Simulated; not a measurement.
# TiGaSe3: one candidate of a structure search, part 2 of 2

The task: take a trial cell of TiGaSe3 to zero force and stress.

DFT PBE, scalar-relativistic, plane waves, PAW. The steps go on from the part before.

## 4. Final relaxation

The end of the coarse run is made exact in the group found at a tolerance of 0.06 Å and reduced to its primitive cell.

input.yaml reads:

```yaml
crystal:
  lattice:
    - [4.9190786082, 0.0, 0.0]
    - [0.0, 4.9190786082, 0.0]
    - [0.0, 0.0, 4.9190786082]
  atoms:
    - { symbol: Ti, position: [0.0, 0.0, 0.0], spin: 1.83 }
    - { symbol: Ga, position: [0.5, 0.5, 0.5] }
    - { symbol: Se, position: [0.0, 0.5, 0.5], spin: -0.16 }
    - { symbol: Se, position: [0.5, 0.0, 0.5], spin: -0.16 }
    - { symbol: Se, position: [0.5, 0.5, 0.0], spin: -0.16 }
basis:
  ecutwfc: 420
kpoints:
  mp_grid: { grid: [8, 8, 8] }
hamiltonian:
  xc: pbe
scf:
  occupations: { method: gaussian, width: 0.1 }
output:
  forces: true
  stress: true
  eigenvalues: true
  populations: true
magnetization:
  spin_polarized: true
relax:
  adjacent_minimum: "off"
  f_tol: 0.01
  max_steps: 80
  cell: { stress_tol: 0.05 }
```

Launch:

```bash
$ dft run input.yaml --threads 1 --pin off --max-ram 2560MiB --backend cpu --events-out ev --progress --plain --runs-dir out
```

Output (excerpt; [...] marks lines left out):

```text
Warning: RAYON_NUM_THREADS=1 ignored (pool sized by the plan → 1); use --threads N
[...]
Pseudopotentials: kind: paw
Pseudopotential: Ti, paw, valence charge 12, recommended cutoff 420 eV (normal), Ti.paw
Pseudopotential: Ga, paw, valence charge 13, recommended cutoff 420 eV (normal), Ga.paw
Pseudopotential: Se, paw, valence charge 16, recommended cutoff 420 eV (normal), Se.paw
Functional definition: PBE
[...]
Crystal: 5 atoms, lattice volume = 119.029 Å³
Basis set: ecut = 420 eV, 2325 PW (Γ), exchange–correlation on 72×72×72 points (8 copies of the dense FFT grid, shifted against one another)
Bands: 46, of which v1, the nominal top of the filled ones, is band 37 counted from 1 (36 counted from 0)
Symmetry: 48 space group operations
Space group: Pm-3m (ITA 221), of the structure as read, at distance tolerance 4.9e-5 Å
[...]
--- Relaxed structure (2 steps of the walk, 2 accepted, 1 SCFs on fresh bases) ---
  F+E_penalty+E_count = -22688.75983463 eV   max|allowed force component| = 9.124e-30 eV/Å   (the final SCF, on the basis selected at the relaxed cell)
  cell:  # Å, volume = 119.1372 Å³
    - [4.920573737994266, -3.209883240645393e-35, 0.0]
    - [-3.209883240645393e-35, 4.920573737994266, 0.0]
    - [0.0, 0.0, 4.920573737994266]
  atoms:
    - { symbol: Ti, position: [-8.59641682551887e-37, 2.9982313687224815e-37, 3.0715143883618196e-37] }
    - { symbol: Ga, position: [0.5, 0.5, 0.5] }
    - { symbol: Se, position: [-8.596416825518873e-37, 0.5, 0.5] }
    - { symbol: Se, position: [0.5, -9.048859816335635e-38, 0.5] }
    - { symbol: Se, position: [0.5, 0.5, -1.5166398847097784e-37] }
--- Löwdin populations: 5 sites ---
  site symbol       q [e]    m [muB]
     0     Ti     11.0137     1.8901
     1     Ga     12.9937     0.0110
     2     Se     16.2455    -0.1700
     3     Se     16.2455    -0.1700
     4     Se     16.2455    -0.1700
  spilling = 0.003508 (of n_electrons = 73.000000)
```

It took 46 s on 1 thread of Intel Xeon Gold 6455B (Sapphire Rapids), shared host; peak memory 0.66 GiB.

Relaxation path:

| step | E - E(step 1) (eV/cell) | largest force component (eV/Å) | pressure (GPa) | volume (Å³) |
| --- | --- | --- | --- | --- |
| 1 | 0.0000 | 0.0000 | 0.06 | 119.03 |
| 2 | 0.0000 | 0.0000 | 0.01 | 119.14 |
| 3 | 0.0000 | 0.0000 | 0.01 | 119.14 |

Step 1 is the start. Step 3 repeats the geometry before it on a plane-wave basis chosen anew for that cell, so its energy need not be comparable with the rows above.

|  | before | after | change |
| --- | --- | --- | --- |
| a (Å) | 4.919 | 4.921 | 0.0 % |
| b (Å) | 4.919 | 4.921 | 0.0 % |
| c (Å) | 4.919 | 4.921 | 0.0 % |
| volume (Å³/atom) | 23.81 | 23.83 | +0.1 % |
| shortest distance (Å) | 2.460 | 2.460 | 0.0 % |
| space group (0.01 Å) | Pm-3m | Pm-3m | same |

Forces and stress were held to the start's 48 operations: a distortion of lower symmetry was not tested.

By site:

| atom | moment in the atom's sphere (μB) | Löwdin electrons |
| --- | --- | --- |
| Ti1 | 1.70 | 11.01 |
| Ga2 | 0.00 | 12.99 |
| Se3 | -0.10 | 16.25 |
| Se4 | -0.10 | 16.25 |
| Se5 | -0.10 | 16.25 |

The Löwdin counts miss 0.26 of the 73 electrons, which the atomic orbitals do not span, so they are no charges.

## 5. A further run, with the input changed

input.yaml: that of step 4 with these lines changed.

```diff
@@ -19,7 +19,7 @@
   occupations: { method: gaussian, width: 0.1 }
+  max_iter: 50
 output:
   forces: true
+  eigenvalues: true
   stress: true
-  eigenvalues: true
-  populations: true
 magnetization:
@@ -31 +31,2 @@
   cell: { stress_tol: 0.05 }
+total_charge: -4
```

Launch:

```bash
$ dft run input.yaml --threads 1 --pin off --max-ram 2560MiB --backend cpu --events-out ev --progress --plain --runs-dir out
```

Output (excerpt; [...] marks lines left out):

```text
Warning: RAYON_NUM_THREADS=1 ignored (pool sized by the plan → 1); use --threads N
[...]
[... 5 set-up lines as earlier in the session ...]
[...]
Crystal: 5 atoms, lattice volume = 119.029 Å³
Basis set: ecut = 420 eV, 2325 PW (Γ), exchange–correlation on 72×72×72 points (8 copies of the dense FFT grid, shifted against one another)
Bands: 48, of which v1, the nominal top of the filled ones, is band 39 counted from 1 (38 counted from 0)
[... 2 set-up lines as earlier in the session ...]
[...]
       -0.002634      -0.000000       0.000000
       -0.000000      -0.002634       0.000000
        0.000000       0.000000      -0.002634
  P = ⅓ Tr σ = -0.0026 GPa (-0.026 kbar)
--- Band table (eV; the first three rows and the last of 70) ---
[...]
--- Relaxed structure (3 steps of the walk, 3 accepted, 1 SCFs on fresh bases) ---
  F+E_penalty+E_count = -22652.25858583 eV   max|allowed force component| = 5.101e-30 eV/Å   (the final SCF, on the basis selected at the relaxed cell)
  cell:  # Å, volume = 119.8767 Å³
    - [4.930733774304364, -3.209883240645392e-35, 3.209883240645393e-35]
    - [-3.209883240645392e-35, 4.930733774304364, 9.62964972193618e-35]
    - [3.209883240645393e-35, 9.62964972193618e-35, 4.930733774304364]
  atoms:
    - { symbol: Ti, position: [-2.3246648316894207e-35, 2.0136899309384293e-37, 4.078359353841791e-37] }
    - { symbol: Ga, position: [0.5, 0.5, 0.5] }
    - { symbol: Se, position: [2.854851547666589e-36, 0.5, 0.5] }
    - { symbol: Se, position: [0.5, -1.1725283142399934e-37, 0.5] }
    - { symbol: Se, position: [0.5, 0.5, -2.0391796769018164e-37] }
```

It took 74 s on 1 thread of Intel Xeon Gold 6455B (Sapphire Rapids), shared host; peak memory 0.66 GiB.

## 6. A look at that input

This run ends as converged. That alone doesn't make the input a sound one.

In the input, total_charge is -4. With this charge the calculation describes a differently charged system.

To undo it: delete total_charge (the default then holds).

| run | ending | energy change | pressure (GPa) | gap (eV) | abs. moment (μB) | force (eV/Å) | cycles | time |
| --- | --- | --- | --- | --- | --- | --- | --- | --- |
| step 4 | converged | - | 0.0 | 0.00 | 2.31 | 0.00 | - | 46 s |
| altered | converged | not comparable | 0.0 | 0.00 | 3.51 | 0.00 | - | 74 s |

A change of charge puts the total energy on another scale; the absolute moment goes from 2.31 to 3.51 μB and the final volume goes from 119.14 to 119.88 Å³. A charged periodic cell is neutralised by a uniform background, so its energy and pressure also depend on the cell's size. Cost: 74 s against 46 s.

## 7. Outcome

What follows sums up all 2 parts. Changes of volume or cell count from the first structure of part 1.

| quantity | value |
| --- | --- |
| symmetry at the end (tolerance 0.05 Å) | space group Pm-3m (No. 221) |
| conventional cell | a = 4.921 Å, b = 4.921 Å, c = 4.921 Å, α = 90.00°, β = 90.00°, γ = 90.00° |
| volume | 23.83 Å³/atom |
| energy over the elements | +0.23 eV/atom |
| gap on the mesh | none (metal) |
| total moment | 1.41 μB/cell |

What this shows: The space group Pm-3m (No. 221) is kept, and the volume per atom grows by 8.0 % from the first guess. With a positive formation energy it can't be a ground state. No finished test with a distortion of lower symmetry is shown, so the end may be a saddle point. Other magnetic orders were not searched.
